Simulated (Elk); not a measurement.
Write the native input for Elk 11.2.3 (patched build) that does the following.

```yaml
Task: band structure
Functional: PBEsol
Potentials_or_basis: APW+lo
rgkmax: 8
k_mesh: 9 × 9 × 9
Occupations: fermi-dirac, width 0.05 eV
Spin: no spin polarisation
Band_path: G-X-Y-S-G-Z-S1-N-P-Y1-Z
tasks: "[0, 21]"
Muffin-tin_radii: Cu 2.15, Ta 2.51 bohr
gmaxvr: 14
lmaxapw: 10
lmaxo: 10
nrmtscf: 1.5
nempty: 8
epspot: 1e-06
epsengy: 1e-05
maxscl: 120
tforce: yes
```

Crystal: Ta3Cu.

```
Ta Cu
1.0
    -2.00651    2.00651    4.20817
     2.00651   -2.00651    4.20817
     2.00651    2.00651   -4.20817
Ta Cu
3 1
Direct
  0.50000 0.50000 0.00000
  0.25000 0.75000 0.50000
  0.75000 0.25000 0.50000
  0.00000 0.00000 0.00000
```

The cell comes from a database or a generator and needn't be the stable form of this composition.

One way to write it, as run:

elk.in

```
tasks
  0
  21

xctype
  22

rgkmax
  8.0

gmaxvr
  14.0

lmaxapw
  10

lmaxo
  10

nrmtscf
  1.5

nempty
  8

epspot
  1e-06

epsengy
  1e-05

maxscl
  120

stype
  3

swidth
  0.001837466

tforce
  .true.

plot1d
  11 80
  0.0 0.0 0.0
  0.0 0.0 0.5
  -0.1136749602 0.1136749602 0.5
  -0.3068374801 0.3068374801 0.3068374801
  0.0 0.0 0.0
  0.5 0.5 -0.5
  0.3068374801 0.6931625199 -0.3068374801
  0.0 0.5 0.0
  0.25 0.25 0.25
  0.5 0.5 -0.1136749602
  0.5 0.5 -0.5

sppath
  './'

avec
  -3.79174869714 3.79174869714 7.95228878587
  3.79174869714 -3.79174869714 7.95228878587
  3.79174869714 3.79174869714 -7.95228878587

atoms
  2
  'Ta.in'
  3
  0.5000000000 0.5000000000 0.0000000000   0.000 0.000 0.000
  0.2500000000 0.7500000000 0.5000000000   0.000 0.000 0.000
  0.7500000000 0.2500000000 0.5000000000   0.000 0.000 0.000
  'Cu.in'
  1
  0.0000000000 0.0000000000 0.0000000000   0.000 0.000 0.000

ngridk
  9 9 9
```

Ta.in

```
 'Ta'                                       : spsymb
 'tantalum'                                 : spname
  -73.0000                                  : spzn
   329847.8435                              : spmass
  0.234082E-06    2.5100    44.8877    700    : rminsp, rmt, rmaxsp, nrmt
  21                                        : nstsp
   1   0   1   2.00000  T                   : nsp, lsp, ksp, occsp, spcore
   2   0   1   2.00000  T
   2   1   1   2.00000  T
   2   1   2   4.00000  T
   3   0   1   2.00000  T
   3   1   1   2.00000  T
   3   1   2   4.00000  T
   3   2   2   4.00000  T
   3   2   3   6.00000  T
   4   0   1   2.00000  T
   4   1   1   2.00000  T
   4   1   2   4.00000  T
   4   2   2   4.00000  T
   4   2   3   6.00000  T
   4   3   3   6.00000  F
   4   3   4   8.00000  F
   5   0   1   2.00000  F
   5   1   1   2.00000  F
   5   1   2   4.00000  F
   5   2   2   3.00000  F
   6   0   1   2.00000  F
   1                                        : apword
    0.1500   0  F                           : apwe0, apwdm, apwve
   0                                        : nlx
   7                                        : nlorb
   0   2                                    : lorbl, lorbord
    0.1500   0  F                           : lorbe0, lorbdm, lorbve
    0.1500   1  F
   1   2                                    : lorbl, lorbord
    0.1500   0  F                           : lorbe0, lorbdm, lorbve
    0.1500   1  F
   2   2                                    : lorbl, lorbord
    0.1500   0  F                           : lorbe0, lorbdm, lorbve
    0.1500   1  F
   3   2                                    : lorbl, lorbord
    0.1500   0  F                           : lorbe0, lorbdm, lorbve
    0.1500   1  F
   3   2                                    : lorbl, lorbord
    0.1500   0  F                           : lorbe0, lorbdm, lorbve
   -0.8655   0  T
   0   2                                    : lorbl, lorbord
    0.1500   0  F                           : lorbe0, lorbdm, lorbve
   -2.6690   0  T
   1   2                                    : lorbl, lorbord
    0.1500   0  F                           : lorbe0, lorbdm, lorbve
   -1.3498   0  T
```

Cu.in

```
 'Cu'                                       : spsymb
 'copper'                                   : spname
  -29.0000                                  : spzn
   115837.2717                              : spmass
  0.371391E-06    2.1500    42.9740    500    : rminsp, rmt, rmaxsp, nrmt
  10                                        : nstsp
   1   0   1   2.00000  T                   : nsp, lsp, ksp, occsp, spcore
   2   0   1   2.00000  T
   2   1   1   2.00000  T
   2   1   2   4.00000  T
   3   0   1   2.00000  T
   3   1   1   2.00000  F
   3   1   2   4.00000  F
   3   2   2   4.00000  F
   3   2   3   6.00000  F
   4   0   1   1.00000  F
   1                                        : apword
    0.1500   0  F                           : apwe0, apwdm, apwve
   0                                        : nlx
   5                                        : nlorb
   0   2                                    : lorbl, lorbord
    0.1500   0  F                           : lorbe0, lorbdm, lorbve
    0.1500   1  F
   1   2                                    : lorbl, lorbord
    0.1500   0  F                           : lorbe0, lorbdm, lorbve
    0.1500   1  F
   2   2                                    : lorbl, lorbord
    0.1500   0  F                           : lorbe0, lorbdm, lorbve
    0.1500   1  F
   1   2                                    : lorbl, lorbord
    0.1500   0  F                           : lorbe0, lorbdm, lorbve
   -2.6152   0  T
   2   2                                    : lorbl, lorbord
    0.1500   0  F                           : lorbe0, lorbdm, lorbve
   -0.1918   0  T
```

Potentials or basis: APW+lo.

Command:

```bash
$ OMP_NUM_THREADS=4 elk
```

Results of the run:

- Band gap along the path: none (metal or under the smearing width)
- Density of states at the Fermi level: 4.14 states/eV per cell

Caveat: spin-orbit coupling is left out, which moves the levels of the heavy elements; some core charge leaks from the spheres.

It took 3.2 min on 4 threads of Intel(R) Xeon(R) Platinum 8259CL CPU @ 2.50GHz (Skylake/Cascade Lake), with other jobs on the host, peak memory 0.52 GiB.
